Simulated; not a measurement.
**CH6AlNSeSi: a few dozen steps of dynamics**

What does CH6AlNSeSi do in its first 50 fs with a Langevin thermostat, with the temperature set to 1500 K?

Method: revPBE/6-31G*; program: unnamed code, Gaussian basis.

**1. The relaxed structure**

The structure was relaxed beforehand with PBE0-D4 in a triple-zeta def2 set.

SMILES `C[Si]1(N)[AlH][Se]1`, 11 atoms, charge 0, spin multiplicity 1.

Atoms are counted from 1 here; the program's logs count them from 0.

Bond lengths: C1–Si2 1.866 Å, C1–H6 1.094 Å, C1–H7 1.093 Å, C1–H8 1.090 Å, Si2–N3 1.712 Å, Si2–Al4 2.336 Å, Si2–Se5 2.387 Å, N3–H9 1.009 Å, N3–H10 1.007 Å, Al4–Se5 2.298 Å, Al4–H11 1.579 Å. Angles: Si2–C1–H6 110.1°, Si2–C1–H7 110.6°, Si2–C1–H8 110.7°, H6–C1–H7 108.4°, H6–C1–H8 108.0°, H7–C1–H8 109.0°, C1–Si2–N3 106.5°, C1–Si2–Al4 127.1°, C1–Si2–Se5 110.1°, N3–Si2–Al4 124.9°, N3–Si2–Se5 117.7°, Al4–Si2–Se5 58.2°, Si2–N3–H9 120.0°, Si2–N3–H10 121.0°, H9–N3–H10 111.3°, Si2–Al4–Se5 62.0°, Si2–Al4–H11 162.0°, Se5–Al4–H11 135.9° and more.

**2. The run**

Input file in.yaml:

```yaml
crystal:
  periodic: [false, false, false]
  atoms:
    - {symbol: C, position_ang: [-1.153795, 0.535968, 1.074825]}
    - {symbol: Si, position_ang: [0.151218, -0.122363, -0.085728]}
    - {symbol: N, position_ang: [1.654850, 0.079311, 0.708203]}
    - {symbol: Al, position_ang: [-0.189372, -1.425113, -1.994756]}
    - {symbol: Se, position_ang: [-0.103027, 0.857553, -2.247421]}
    - {symbol: H, position_ang: [-0.944652, 1.581299, 1.322015]}
    - {symbol: H, position_ang: [-1.169913, -0.041624, 2.002215]}
    - {symbol: H, position_ang: [-2.139935, 0.490551, 0.611932]}
    - {symbol: H, position_ang: [1.806385, 0.877001, 1.306624]}
    - {symbol: H, position_ang: [2.512947, -0.223226, 0.277721]}
    - {symbol: H, position_ang: [-0.359309, -2.666356, -2.955030]}
basis:
  gaussian: {orbitals: "6-31G*"}
hamiltonian: {xc: {name: revPBE}}
md: {timestep: 1 fs, n_steps: 50, ensemble: nvt_langevin, temperature: 1500, initial_velocities: maxwell_boltzmann, friction: 0.01, seed: 284}
```

The run is started by

```sh
> dft run in.yaml --threads 4 --pin off --events-out ev --progress --plain --max-ram 10444MiB
```

The log of the run, cut to the lines that bear on the results:

```text
Functional definition: revPBE
  name "revPBE"
  cite "Zhang & Yang, Phys. Rev. Lett. 80, 890 (1998) doi:10.1103/PhysRevLett.80.890"
  cite "Perdew, Burke & Ernzerhof, Phys. Rev. Lett. 77, 3865 (1996) doi:10.1103/PhysRevLett.77.3865"
[...]
1389 factors; their error is unknown
[...]
mean field -82432.99303093 eV, -3029.3566187973 hartree, gradient 3.8e-5 eV, S^2 0.000000; 0 other end points of the search recorded, 0 dependent functions left out
[...]
reference -82432.99308444 eV, -3029.3566207635 hartree; 40, 40 occupied and 75, 75 virtual orbitals, 1389 factors
md step     0: t =     0.00 fs  T =  1363.6 K  F+E_penalty+E_count = -82432.99303093 eV  E_kin = 1.938900 eV  (30 SCF iters)
[...]
md step    12: t =    12.00 fs  T =  1079.5 K  F+E_penalty+E_count = -82432.38101683 eV  E_kin = 1.534909 eV  (31 SCF iters)
[...]
md step    24: t =    24.00 fs  T =  1347.8 K  F+E_penalty+E_count = -82432.32694248 eV  E_kin = 1.916365 eV  (32 SCF iters)
[...]
md step    36: t =    36.00 fs  T =  1010.9 K  F+E_penalty+E_count = -82431.96778360 eV  E_kin = 1.437312 eV  (32 SCF iters)
[...]
md step    48: t =    48.00 fs  T =  1066.4 K  F+E_penalty+E_count = -82432.01852169 eV  E_kin = 1.516301 eV  (31 SCF iters)
[...]
md step    49: t =    49.00 fs  T =  1010.9 K  F+E_penalty+E_count = -82431.98753168 eV  E_kin = 1.437405 eV  (32 SCF iters)
[...]
md step    50: t =    50.00 fs  T =   947.0 K  F+E_penalty+E_count = -82431.92341973 eV  E_kin = 1.346531 eV  (32 SCF iters)
Total energy: -82431.92347262 eV, -3029.3173132543 hartree
Atom 0 at    -1.009349     0.432962     1.257480 Å, force    -2.726826     0.192853     2.869287 eV/Å
Atom 1 at     0.232472     0.026594     0.001640 Å, force     1.452589    -0.747932    -1.698191 eV/Å
Atom 2 at     1.663988     1.021767     0.410490 Å, force     0.218961    -2.712980     0.176487 eV/Å
Atom 3 at    -0.340042    -1.530358    -1.870376 Å, force     0.738464     0.183015     1.053132 eV/Å
Atom 4 at     0.016144     0.644767    -2.466313 Å, force    -0.678485     0.124291    -0.257746 eV/Å
Atom 5 at    -0.961152     1.553552     1.500178 Å, force     0.135422    -1.299638     0.565369 eV/Å
Atom 6 at    -1.024396    -0.346272     2.206517 Å, force     0.882978     2.113219    -1.726686 eV/Å
Atom 7 at    -2.101290     0.288584     1.030976 Å, force     0.558418     0.068743    -0.750521 eV/Å
Atom 8 at     1.532793     1.996094     0.362825 Å, force    -0.341405     1.875645    -0.043291 eV/Å
Atom 9 at     2.509707     0.775014    -0.118177 Å, force    -0.161708     0.084649     0.084301 eV/Å
Atom 10 at    -0.579491    -3.094271    -2.142442 Å, force    -0.078409     0.118136    -0.272141 eV/Å
Dipole moment:    -0.073728    -0.094801     0.231667 e Å
```

It took 2.4 min on 4 threads of Intel Xeon at 2.50GHz, shared host.

**3. Frames and traces**

One row in 4; energies are counted from the first frame:

```
time (fs)  T (K)  potential (meV)  C1–Si2 (Å)
      0.0   1364              0.0       1.866
      4.0    919            693.5       1.803
      8.0    866            940.9       1.794
     12.0   1080            612.0       1.816
     16.0   1053           1041.5       1.881
     20.0   1255            708.6       1.960
     24.0   1348            666.1       2.017
     28.0    894           1414.9       2.057
     32.0    831           1187.6       2.081
     36.0   1011           1025.2       2.062
     40.0    941            972.8       2.016
     44.0   1124            925.5       1.944
     48.0   1066            974.5       1.848
```

Positions (Å) and forces (eV/Å) at 50.0 fs:

```xyz
11

C    -1.009    0.433    1.257   -2.727    0.193    2.869
Si    0.232    0.027    0.002    1.453   -0.748   -1.698
N     1.664    1.022    0.410    0.219   -2.713    0.176
Al   -0.340   -1.530   -1.870    0.738    0.183    1.053
Se    0.016    0.645   -2.466   -0.678    0.124   -0.258
H    -0.961    1.554    1.500    0.135   -1.300    0.565
H    -1.024   -0.346    2.207    0.883    2.113   -1.727
H    -2.101    0.289    1.031    0.558    0.069   -0.751
H     1.533    1.996    0.363   -0.341    1.876   -0.043
H     2.510    0.775   -0.118   -0.162    0.085    0.084
H    -0.579   -3.094   -2.142   -0.078    0.118   -0.272
```

**4. What came out**

```
                         quantity                           value
                           length              50 steps of 1.0 fs
temperature, first and last frame                     1364, 947 K
         temperature, second half  mean 985 K, from 741 to 1258 K
           swing of the potential                        1465 meV
                  range of C1–Si2                1.792 to 2.081 Å
```

In words: From 1364 K at the start the temperature swings between 741 and 1364 K: with 11 atoms it has no steady value yet; starting near a minimum, about half of the kinetic energy flows into the potential. C1–Si2 swings most, by 0.29 Å; no bond breaks. A run of 50 fs gives no averages.
